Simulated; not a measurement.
# CaHBr: symmetry broken, then relaxed and further scans, part 3 of 3

The task, for CaHBr: break the symmetry and see whether a relaxation comes back.

DFT PBEsol, scalar-relativistic, plane waves, PAW. The steps go on from the part before.

## 10. Variant: ecutwfc 600 eV, ecutrho_ratio 9

File input.yaml:

```yaml
crystal:
  lattice:
    - [3.8244176398, 0.0024615339, 0.0002132064]
    - [0.0024615339, 3.8183386284, 0.0125314975]
    - [0.0004458166, 0.0262034853, 7.9989690143]
  atoms:
    - { symbol: Ca, position: [-0.017165883, 0.5177145911, 0.1532459642] }
    - { symbol: Ca, position: [0.5092070483, 0.033476014, 0.8470883412] }
    - { symbol: H, position: [0.0029292485, 0.0166973873, 0.0014860447] }
    - { symbol: H, position: [0.5119513543, 0.4591918205, -0.0030862349] }
    - { symbol: Br, position: [0.0092530257, 0.522182675, 0.6919578893] }
    - { symbol: Br, position: [0.4838252063, -0.0492624879, 0.3093079955] }
basis:
  ecutwfc: "600 eV"
  ecutrho_ratio: 9
kpoints:
  mp_grid: { grid: [6, 6, 4] }
hamiltonian:
  xc: pbesol
scf:
  occupations: { method: gaussian, width: 0.05 }
output:
  forces: true
  eigenvalues: true
  stress: true
```

Run with:

```sh
$ dft run input.yaml --threads 1 --pin off --max-ram 2560MiB --backend cpu --events-out ev --progress --plain --runs-dir out
```

What it wrote (excerpt; [...] marks lines left out):

```text
Warning: RAYON_NUM_THREADS=1 ignored (pool sized by the plan → 1); use --threads N
[...]
Pseudopotentials: kind: paw
Pseudopotential: Ca, paw, valence charge 10, recommended cutoff 420 eV (normal), Ca.paw
Pseudopotential: H, paw, valence charge 1, recommended cutoff 420 eV (normal), H.paw
Pseudopotential: Br, paw, valence charge 7, recommended cutoff 420 eV (normal), Br.paw
Functional definition: PBEsol
[...]
Crystal: 6 atoms, lattice volume = 116.807 Å³
[...]
  atom   3  H     -0.01868628    -0.03028398    -0.01443699
  atom   4  H     -0.19528207     0.81973251     0.32870162
  atom   5  Br    -0.01397746     0.04132755    -0.22627589
  atom   6  Br     0.03788266     0.50850666     0.35148000
[...]
--- Stress (GPa, compression-positive) ---
        0.796619      -0.006964       0.702612
       -0.006964       1.326158       1.493270
        0.702612       1.493270       1.987437
  P = ⅓ Tr σ = 1.3701 GPa (13.701 kbar)
--- Band table (eV; the first three rows and the last of 76) ---
[... band rows left out ...]
[...]
```

Wall time 26 s (1 thread of Arm Neoverse V1, shared host); peak memory 0.66 GiB.

| run | ending | energy change | pressure (GPa) | gap (eV) | force (eV/Å) | cycles | time |
| --- | --- | --- | --- | --- | --- | --- | --- |
| step 9 | converged | 0 | 1.4 | 3.83 | 0.90 | 7 | 18 s |
| variant | converged | -0.9 meV/atom | 1.4 | 3.83 | 0.90 | 7 | 26 s |

Changing the cutoff and numerical grids moves the energy by -0.9 meV/atom.

## 11. Relaxation of the disturbed structure

File input.yaml:

```yaml
crystal:
  lattice:
    - [3.8244176398, 0.0024615339, 0.0002132064]
    - [0.0024615339, 3.8183386284, 0.0125314975]
    - [0.0004458166, 0.0262034853, 7.9989690143]
  atoms:
    - { symbol: Ca, position: [-0.017165883, 0.5177145911, 0.1532459642] }
    - { symbol: Ca, position: [0.5092070483, 0.033476014, 0.8470883412] }
    - { symbol: H, position: [0.0029292485, 0.0166973873, 0.0014860447] }
    - { symbol: H, position: [0.5119513543, 0.4591918205, -0.0030862349] }
    - { symbol: Br, position: [0.0092530257, 0.522182675, 0.6919578893] }
    - { symbol: Br, position: [0.4838252063, -0.0492624879, 0.3093079955] }
basis:
  ecutwfc: 420
kpoints:
  mp_grid: { grid: [6, 6, 4] }
hamiltonian:
  xc: pbesol
scf:
  occupations: { method: gaussian, width: 0.05 }
output:
  forces: true
  stress: true
  eigenvalues: true
relax:
  adjacent_minimum: "off"
  f_tol: 0.01
  max_steps: 80
  cell: { stress_tol: 0.1 }
```

Run with:

```sh
$ dft run input.yaml --threads 1 --pin off --max-ram 2560MiB --backend cpu --events-out ev --progress --plain --runs-dir out
```

What it wrote:

```text
Warning: RAYON_NUM_THREADS=1 ignored (pool sized by the plan → 1); use --threads N
[... 8 set-up lines as earlier in the session ...]
Crystal: 6 atoms, lattice volume = 116.807 Å³
Basis set: ecut = 420 eV, 2303 PW (Γ), exchange–correlation on 54×54×108 points (8 copies of the dense FFT grid, shifted against one another)
Bands: 24, of which v1, the nominal top of the filled ones, is band 18 counted from 1 (17 counted from 0)
[... 2 set-up lines as earlier in the session ...]
k-points: 76 of 144 (time reversal used)
[... 12 set-up lines as earlier in the session ...]
SCF iter   1: F=—  HF=-9099.720102 eV  |F-HF|=—  |Δ(HF+E_count)|=         —  Δρ=4.82e-3  dr2=2.18e-2  ethr=1.77e-3  ⟨swp⟩=9.1  Hψ=11341  notcnv=0
preconditioner: auto → none  [insulator: Δε(μ)=3.770 eV  Ē_g=9.534 eV  σ=0.050 eV  W_gap=1.00  n_scr=16 (ndim 8)  ℏωp=15.4 eV  f_vac=0.017  D(μ)=0.00/eV (n_scr^D=0)  ε∞_Penn≈3.6]
SCF iter   2: F=—  HF=-9099.714831 eV  |F-HF|=—  |Δ(HF+E_count)|=   5.27e-3  Δρ=1.69e-3  dr2=3.03e-3  ethr=6.04e-5  ⟨swp⟩=2.1  Hψ=3098  notcnv=0  defer=46
SCF iter   3: F=—  HF=-9099.715003 eV  |F-HF|=—  |Δ(HF+E_count)|=   1.72e-4  Δρ=7.10e-4  dr2=2.32e-3  ethr=8.41e-6  ⟨swp⟩=2.1  Hψ=2844  notcnv=0  defer=46
SCF iter   4: F=—  HF=-9099.714392 eV  |F-HF|=—  |Δ(HF+E_count)|=   6.11e-4  Δρ=2.42e-4  dr2=3.19e-5  ethr=6.45e-6  ⟨swp⟩=2.0  Hψ=2258  notcnv=0  defer=46
SCF iter   5: F=—  HF=-9099.714409 eV  |F-HF|=—  |Δ(HF+E_count)|=   1.76e-5  Δρ=5.94e-5  dr2=5.20e-6  ethr=8.86e-8  ⟨swp⟩=3.0  Hψ=3041  notcnv=0  defer=87
SCF iter   6: F=—  HF=-9099.714410 eV  |F-HF|=—  |Δ(HF+E_count)|=   3.09e-7  Δρ=1.48e-5  dr2=2.90e-7  ethr=1.44e-8  ⟨swp⟩=2.5  Hψ=2653  notcnv=0  defer=90
SCF iter   7: F=-9099.714410 eV  HF=-9099.714410 eV  |F-HF|=2.13e-8  |Δ(HF+E_count)|=   4.92e-8  Δρ=3.69e-6  dr2=3.24e-8  ethr=2.78e-10  ⟨swp⟩=10.2  Hψ=8995  notcnv=0
SCF 1 converged in 7 iterations: F = -9099.714410 eV  dr2 = 3.24e-8
relax step   1: F+E_penalty+E_count = -9099.71440980 eV  Δ(F+E_penalty+E_count) = +0.000e0 eV  max|allowed force component| = 8.200e-1 eV/Å  Δτ_max = 0.0000 Å  P = +1.373 GPa  Ω = 116.807 Å³  (7 SCF iters, dr2 threshold 1.00e-7 eV, accepted)
Crystal: 6 atoms, lattice volume = 117.428 Å³
Basis set: ecut = 420 eV, 2299 PW (Γ), exchange–correlation on 54×54×108 points (8 copies of the dense FFT grid, shifted against one another)
[... 2 set-up lines as earlier in the session ...]
iter 1 solved again at ethr=6.07e-4 eV; its pass at ethr=3.10e-3 eV (dr2=2.18e-1 eV) is discarded
SCF iter   1: F=—  HF=-9099.990923 eV  |F-HF|=—  |Δ(HF+E_count)|=         —  Δρ=1.18e-2  dr2=2.16e-1  ethr=6.07e-4  ⟨swp⟩=1.1  Hψ=12815  notcnv=0
preconditioner: auto → none  [insulator: Δε(μ)=3.832 eV  Ē_g=9.528 eV  σ=0.050 eV  W_gap=1.00  n_scr=16 (ndim 8)  ℏωp=15.3 eV  f_vac=0.003  D(μ)=0.00/eV (n_scr^D=0)  ε∞_Penn≈3.6]
SCF iter   2: F=—  HF=-9099.917228 eV  |F-HF|=—  |Δ(HF+E_count)|=   7.37e-2  Δρ=4.38e-3  dr2=1.55e-2  ethr=6.00e-4  ⟨swp⟩=2.1  Hψ=3507  notcnv=0
SCF iter   3: F=—  HF=-9099.913150 eV  |F-HF|=—  |Δ(HF+E_count)|=   4.08e-3  Δρ=1.20e-3  dr2=1.34e-3  ethr=4.29e-5  ⟨swp⟩=2.3  Hψ=2708  notcnv=0  defer=1
SCF iter   4: F=—  HF=-9099.913039 eV  |F-HF|=—  |Δ(HF+E_count)|=   1.10e-4  Δρ=3.54e-4  dr2=3.92e-4  ethr=3.73e-6  ⟨swp⟩=2.0  Hψ=2457  notcnv=0  defer=1
SCF iter   5: F=—  HF=-9099.912975 eV  |F-HF|=—  |Δ(HF+E_count)|=   6.39e-5  Δρ=1.53e-4  dr2=2.45e-5  ethr=1.09e-6  ⟨swp⟩=2.0  Hψ=2421  notcnv=0  defer=1
SCF iter   6: F=—  HF=-9099.912977 eV  |F-HF|=—  |Δ(HF+E_count)|=   1.94e-6  Δρ=4.42e-5  dr2=3.58e-6  ethr=6.81e-8  ⟨swp⟩=2.0  Hψ=2510  notcnv=0  defer=1
SCF iter   7: F=-9099.912977 eV  HF=-9099.912977 eV  |F-HF|=6.37e-8  |Δ(HF+E_count)|=   3.79e-7  Δρ=1.49e-5  dr2=1.43e-7  ethr=1.67e-9  ⟨swp⟩=7.8  Hψ=8981  notcnv=0
SCF 2 converged in 7 iterations: F = -9099.912977 eV  dr2 = 1.43e-7
relax step   2: F+E_penalty+E_count = -9099.91297695 eV  Δ(F+E_penalty+E_count) = -1.986e-1 eV  max|allowed force component| = 2.052e-1 eV/Å  Δτ_max = 0.1949 Å  P = -0.187 GPa  Ω = 117.428 Å³  energy of the carried Pulay correction = -1.496e-4 eV  (7 SCF iters, dr2 threshold 6.00e-7 eV, accepted)
Crystal: 6 atoms, lattice volume = 114.580 Å³
Basis set: ecut = 420 eV, 2227 PW (Γ), exchange–correlation on 54×54×108 points (8 copies of the dense FFT grid, shifted against one another)
iter 1 solved again at ethr=1.48e-4 eV; its pass at ethr=3.10e-3 eV (dr2=5.32e-2 eV) is discarded
SCF iter   1: F=—  HF=-9099.948370 eV  |F-HF|=—  |Δ(HF+E_count)|=         —  Δρ=4.06e-3  dr2=5.52e-2  ethr=1.48e-4  ⟨swp⟩=1.4  Hψ=12436  notcnv=0  defer=1
preconditioner: auto → none  [insulator: Δε(μ)=3.754 eV  Ē_g=9.466 eV  σ=0.050 eV  W_gap=1.00  n_scr=16 (ndim 8)  ℏωp=15.5 eV  f_vac=0.000  D(μ)=0.00/eV (n_scr^D=0)  ε∞_Penn≈3.7]
SCF iter   2: F=—  HF=-9099.939559 eV  |F-HF|=—  |Δ(HF+E_count)|=   8.81e-3  Δρ=2.44e-3  dr2=2.44e-2  ethr=1.48e-4  ⟨swp⟩=3.1  Hψ=3366  notcnv=0  defer=6
SCF iter   3: F=—  HF=-9099.933567 eV  |F-HF|=—  |Δ(HF+E_count)|=   5.99e-3  Δρ=1.09e-3  dr2=1.00e-3  ethr=6.77e-5  ⟨swp⟩=2.0  Hψ=3155  notcnv=0  defer=88
SCF iter   4: F=—  HF=-9099.933491 eV  |F-HF|=—  |Δ(HF+E_count)|=   7.62e-5  Δρ=2.79e-4  dr2=5.72e-5  ethr=2.79e-6  ⟨swp⟩=2.0  Hψ=2445  notcnv=0  defer=88
SCF iter   5: F=—  HF=-9099.933515 eV  |F-HF|=—  |Δ(HF+E_count)|=   2.40e-5  Δρ=5.16e-5  dr2=3.08e-6  ethr=1.59e-7  ⟨swp⟩=2.2  Hψ=2572  notcnv=0  defer=92
SCF iter   6: F=—  HF=-9099.933515 eV  |F-HF|=—  |Δ(HF+E_count)|=   7.11e-7  Δρ=2.11e-5  dr2=7.05e-7  ethr=1.67e-9  ⟨swp⟩=10.6  Hψ=9449  notcnv=0
SCF iter   7: F=-9099.933515 eV  HF=-9099.933515 eV  |F-HF|=9.58e-9  |Δ(HF+E_count)|=   1.24e-8  Δρ=5.79e-6  dr2=2.57e-8  ethr=1.67e-9  ⟨swp⟩=5.1  Hψ=6996  notcnv=0
SCF 3 converged in 7 iterations: F = -9099.933515 eV  dr2 = 2.57e-8
relax step   3: F+E_penalty+E_count = -9099.93351530 eV  Δ(F+E_penalty+E_count) = -2.054e-2 eV  max|allowed force component| = 3.248e-2 eV/Å  Δτ_max = 0.1168 Å  P = +0.343 GPa  Ω = 114.580 Å³  energy of the carried Pulay correction = +5.436e-4 eV  (7 SCF iters, dr2 threshold 6.00e-7 eV, accepted)
Crystal: 6 atoms, lattice volume = 115.469 Å³
Basis set: ecut = 420 eV, 2269 PW (Γ), exchange–correlation on 54×54×108 points (8 copies of the dense FFT grid, shifted against one another)
iter 1 solved again at ethr=1.25e-5 eV; its pass at ethr=3.10e-3 eV (dr2=4.49e-3 eV) is discarded
SCF iter   1: F=—  HF=-9099.936362 eV  |F-HF|=—  |Δ(HF+E_count)|=         —  Δρ=9.08e-4  dr2=4.56e-3  ethr=1.25e-5  ⟨swp⟩=2.2  Hψ=10998  notcnv=0
preconditioner: auto → none  [insulator: Δε(μ)=3.873 eV  Ē_g=9.562 eV  σ=0.050 eV  W_gap=1.00  n_scr=16 (ndim 8)  ℏωp=15.5 eV  f_vac=0.000  D(μ)=0.00/eV (n_scr^D=0)  ε∞_Penn≈3.6]
SCF iter   2: F=—  HF=-9099.935675 eV  |F-HF|=—  |Δ(HF+E_count)|=   6.88e-4  Δρ=6.65e-4  dr2=2.27e-3  ethr=1.25e-5  ⟨swp⟩=2.1  Hψ=3316  notcnv=0
SCF iter   3: F=—  HF=-9099.935091 eV  |F-HF|=—  |Δ(HF+E_count)|=   5.84e-4  Δρ=1.88e-4  dr2=3.17e-5  ethr=6.31e-6  ⟨swp⟩=2.0  Hψ=2392  notcnv=0
SCF iter   4: F=—  HF=-9099.935103 eV  |F-HF|=—  |Δ(HF+E_count)|=   1.24e-5  Δρ=4.54e-5  dr2=1.67e-6  ethr=8.80e-8  ⟨swp⟩=2.3  Hψ=2590  notcnv=0
SCF iter   5: F=-9099.935103 eV  HF=-9099.935103 eV  |F-HF|=9.93e-9  |Δ(HF+E_count)|=   3.37e-7  Δρ=9.77e-6  dr2=7.14e-8  ethr=1.67e-9  ⟨swp⟩=7.4  Hψ=9099  notcnv=0
SCF 4 converged in 5 iterations: F = -9099.935103 eV  dr2 = 7.14e-8
relax step   4: F+E_penalty+E_count = -9099.93510336 eV  Δ(F+E_penalty+E_count) = -1.588e-3 eV  max|allowed force component| = 5.039e-3 eV/Å  Δτ_max = 0.0103 Å  P = +0.016 GPa  Ω = 115.469 Å³  energy of the carried Pulay correction = +3.252e-4 eV  (5 SCF iters, dr2 threshold 6.00e-7 eV, accepted)
[... 1 set-up line as earlier in the session ...]
iter 1 solved again at ethr=1.29e-6 eV; its pass at ethr=3.10e-3 eV (dr2=4.64e-4 eV) is discarded
SCF iter   1: F=—  HF=-9099.934770 eV  |F-HF|=—  |Δ(HF+E_count)|=         —  Δρ=2.56e-5  dr2=1.18e-7  ethr=1.29e-6  ⟨swp⟩=3.1  Hψ=15924  notcnv=0
eigensolver tolerance schedule: the retry pair's looser diagonalisation over-reported the residual by 3923.66 of it (diagonalisation noise at an unbounded share of the residual, at the tolerance the schedule requests for it); recorded, not acted on — ethr = c·dr2/N_el stays at c = 1.0e-1
preconditioner: auto → none  [insulator: Δε(μ)=3.845 eV  Ē_g=9.534 eV  σ=0.050 eV  W_gap=1.00  n_scr=16 (ndim 8)  ℏωp=15.5 eV  f_vac=0.000  D(μ)=0.00/eV (n_scr^D=0)  ε∞_Penn≈3.6]
SCF iter   2: F=—  HF=-9099.934784 eV  |F-HF|=—  |Δ(HF+E_count)|=   1.39e-5  Δρ=1.30e-5  dr2=3.04e-8  ethr=3.28e-10  ⟨swp⟩=3.4  Hψ=3906  notcnv=0
SCF iter   3: F=—  HF=-9099.934784 eV  |F-HF|=—  |Δ(HF+E_count)|=   5.25e-7  Δρ=4.04e-6  dr2=1.55e-8  ethr=8.43e-11  ⟨swp⟩=2.0  Hψ=2432  notcnv=0
SCF iter   4: F=—  HF=-9099.934784 eV  |F-HF|=—  |Δ(HF+E_count)|=   4.26e-8  Δρ=5.84e-7  dr2=5.01e-10  ethr=4.31e-11  ⟨swp⟩=2.0  Hψ=2430  notcnv=0
SCF iter   5: F=-9099.934784 eV  HF=-9099.934784 eV  |F-HF|=2.18e-11  |Δ(HF+E_count)|=  4.06e-10  Δρ=1.63e-7  dr2=4.94e-11  ethr=1.00e-12  ⟨swp⟩=6.5  Hψ=7699  notcnv=0
SCF 5 converged in 5 iterations: F = -9099.934784 eV  dr2 = 4.94e-11
relax step   5: F+E_penalty+E_count = -9099.93478417 eV  Δ(F+E_penalty+E_count) = +3.192e-4 eV  max|allowed force component| = 5.162e-3 eV/Å  Δτ_max = 0.0000 Å  P = +0.014 GPa  Ω = 115.469 Å³  stress off target by 5.20e-2 GPa  SCF on the basis re-selected at this cell (its energy is not comparable with the rows above)  (5 SCF iters)
basis re-selected at this cell: Δ(F+E_penalty+E_count) = +3.192e-4 eV, ΔP = -0.002 GPa vs the last step (what re-selecting the basis moved, of the pressure what is left beyond the Pulay correction that the steps carried, after the strain that the cell walked since its last selection, with what the two solves' SCF thresholds leave and, on support functions, any second-order correction that the steps lacked; it is no measure of the basis error at this ecutwfc). This SCF's stress stands 5.20e-2 GPa from its target on what of the cell is left free (relax.cell.stress_tol is 1.00e-1 GPa) and its largest allowed force component is 5.16e-3 eV/Å (relax.f_tol is 1.00e-2 eV/Å): within both
SCF converged after 5 iterations
Free energy (F): -9099.934784 eV
Harris-Foulkes:  -9099.934784 eV  (|F-HF|=2.18e-11)
Internal energy: -9099.934784 eV  (E = F + TS)
E sigma→0 (E₀):  -9099.934784 eV
Fermi energy:    6.279525 eV
--- Per-component energies (eV) ---
  E_band       = -316.210032
  E_kinetic    = 852.085742
  E_local      = -2033.253739  (includes V_loc(G=0)·N_el)
  E_nonlocal   = 272.909752
  E_hartree    = 660.393782
  E_xc         = -814.918846
  E_vxc        = -574.689634  (∫ρ·V_xc dr)
  E_paw        = -6080.098885  (= ΣΔE_a)
  E_vpaw       = -154.047433  (= ΣTr[D̂ρ^β])
  E_aug_tail   = -0.002399  (compensation charges beyond the density's cutoff)
  E_ewald      = -1957.472319
  E_core_change = 0.422129  (= ΣΔE_core)
  E_smearing   = -0.000000  (= −TS)
  E_closure    = 0.000000  (closes the sum)
  Σ components = -9099.934784   (vs F -9099.934784, Δ=0.00e0)
--- Forces (eV/Å), atoms counted from 1 ---
  atom   1  Ca     0.00000818     0.00060238     0.00435242
  atom   2  Ca    -0.00012146    -0.00066117    -0.00516014
  atom   3  H     -0.00043811    -0.00006853     0.00034489
  atom   4  H      0.00052933    -0.00009242    -0.00013484
  atom   5  Br    -0.00026875    -0.00037848     0.00048679
  atom   6  Br     0.00029087     0.00059787     0.00011926
  max |Σ_I F_I| component: 8.38e-6 eV/Å
--- Stress (GPa, compression-positive) ---
        0.033212       0.004952      -0.002034
        0.004952       0.050298      -0.005650
       -0.002034      -0.005650      -0.041273
  P = ⅓ Tr σ = 0.0141 GPa (0.141 kbar)
--- Band table (eV; the first three rows and the last of 76) ---
  k-point 0: bands = ["-34.2647", "-34.2431", "-15.4888", "-15.3566", "-15.3346", "-15.3344", "-15.2826", "-15.2826", "-9.5116", "-9.2262", "0.3533", "2.7553", "3.1519", "3.1541", "3.1797", "3.4932", "3.4951", "4.1633", "8.2968", "9.0499", "9.7368", "9.7385", "10.1038", "10.1653"]
  k-point 1: bands = ["-34.2647", "-34.2431", "-15.4877", "-15.3579", "-15.3345", "-15.3344", "-15.2827", "-15.2826", "-9.4973", "-9.2409", "0.4685", "2.0600", "3.1441", "3.1463", "3.5021", "3.5040", "3.9141", "4.1657", "8.2478", "9.0020", "9.5838", "9.7331", "9.7348", "10.3337"]
  k-point 2: bands = ["-34.2647", "-34.2431", "-15.4866", "-15.3592", "-15.3345", "-15.3344", "-15.2827", "-15.2826", "-9.4811", "-9.2575", "0.6352", "1.6274", "3.1367", "3.1388", "3.5107", "3.5126", "4.1679", "4.3572", "8.2019", "8.7055", "9.7296", "9.7312", "9.7774", "10.0388"]
  k-point 75: bands = ["-34.2372", "-34.2371", "-15.4766", "-15.4766", "-15.3756", "-15.3756", "-15.3745", "-15.3743", "-8.9988", "-8.9982", "1.4534", "1.4536", "1.9805", "1.9809", "2.6638", "2.6643", "3.3215", "3.3226", "9.1711", "9.1717", "10.0174", "10.0179", "11.6464", "11.6472"]
--- Relaxed structure (4 steps of the walk, 4 accepted, 1 SCFs on fresh bases) ---
  F+E_penalty+E_count = -9099.93478417 eV   max|allowed force component| = 5.162e-3 eV/Å   (the final SCF, on the basis selected at the relaxed cell)
  cell:  # Å, volume = 115.4694 Å³
    - [3.7961023760719055, -0.00034298245419098574, 0.00047045301997400814]
    - [-0.0003403891408899196, 3.7951980731539687, 0.0013533095017117455]
    - [0.0009756687987506901, 0.0025749603111861613, 8.014834131010806]
  atoms:
    - { symbol: Ca, position: [-8.995273389880815e-5, 0.49975244769054517, 0.15939115988763786] }
    - { symbol: Ca, position: [0.5000947648391131, 0.0002519731080518001, 0.8406293751689349] }
    - { symbol: H, position: [3.929911065059286e-5, -4.158061536542062e-6, -1.3875695397059706e-5] }
    - { symbol: H, position: [0.4999555632366443, 0.5000216306388495, 1.6554480750590993e-5] }
    - { symbol: Br, position: [0.0001587959396578139, 0.5004012511712711, 0.6771702501952354] }
    - { symbol: Br, position: [0.49984152970783313, -0.00042314454718084184, 0.32280653596283854] }
```

It took 1.9 min on 1 thread of Arm Neoverse V1, shared host; peak memory 0.44 GiB.

The steps of the relaxation:

```
step  energy from step 1 (eV/cell)  largest force component (eV/Å)  pressure (GPa)  volume (Å³)
   1                        0.0000                          0.8200            1.37       116.81
   2                       -0.1986                          0.2052           -0.19       117.43
   3                       -0.2191                          0.0325            0.34       114.58
   4                       -0.2207                          0.0050            0.02       115.47
   5                       -0.2204                          0.0052            0.01       115.47
```

Step 1 is the start. Step 5 repeats the geometry before it on a plane-wave basis chosen anew for that cell, so its energy need not be comparable with the rows above.

|  | before | after | change |
| --- | --- | --- | --- |
| a (Å) | 3.824 | 3.796 | -0.7 % |
| b (Å) | 3.818 | 3.795 | -0.6 % |
| c (Å) | 7.999 | 8.015 | +0.2 % |
| α (°) | 89.62 | 89.96 | +0.4 % |
| γ (°) | 89.93 | 90.01 | +0.1 % |
| volume (Å³/atom) | 19.47 | 19.24 | -1.1 % |
| shortest distance (Å) | 2.026 | 2.288 | +12.9 % |
| space group (0.01 Å) | P1 | P4/nmm | changed |

## 12. Outcome

What follows sums up all 3 parts. Changes of volume or cell count from the first structure of part 1.

```
                                                                           quantity                                         value
                    cost of the disturbance (symmetry broken, then relaxed, step 3)                                 59.0 meV/atom
  end of the relaxation, from the reference (symmetry broken, then relaxed, step 3)                                 +0.0 meV/atom
                          final space group (symmetry broken, then relaxed, step 3)   P4/nmm (tolerance 0.05 Å; reference P4/nmm)
                              volume change (symmetry broken, then relaxed, step 3)                                       -0.36 %
                  cost of the disturbance (test of stability by relaxation, step 8)                                 36.8 meV/atom
end of the relaxation, from the reference (test of stability by relaxation, step 8)                                 +0.0 meV/atom
                        final space group (test of stability by relaxation, step 8)   P4/nmm (tolerance 0.05 Å; reference P4/nmm)
                            volume change (test of stability by relaxation, step 8)                                       +0.45 %
 step 5, run with hubbard.sites [{species: Ca, l: p, u_eff: -5.0}] (against step 4)  converged, 11 SCF cycles; not a sound result
                 step 10, run with ecutwfc 600 eV, ecutrho_ratio 9 (against step 9)                                 -0.9 meV/atom
```

What this shows: Symmetry broken, then relaxed, step 3: the relaxation returns to the undisturbed structure, within 1.5 meV/atom: a sign of a true local minimum against this disturbance. Test of stability by relaxation, step 8: it comes back to the reference (within 1.5 meV/atom), so the structure resists this disturbance.
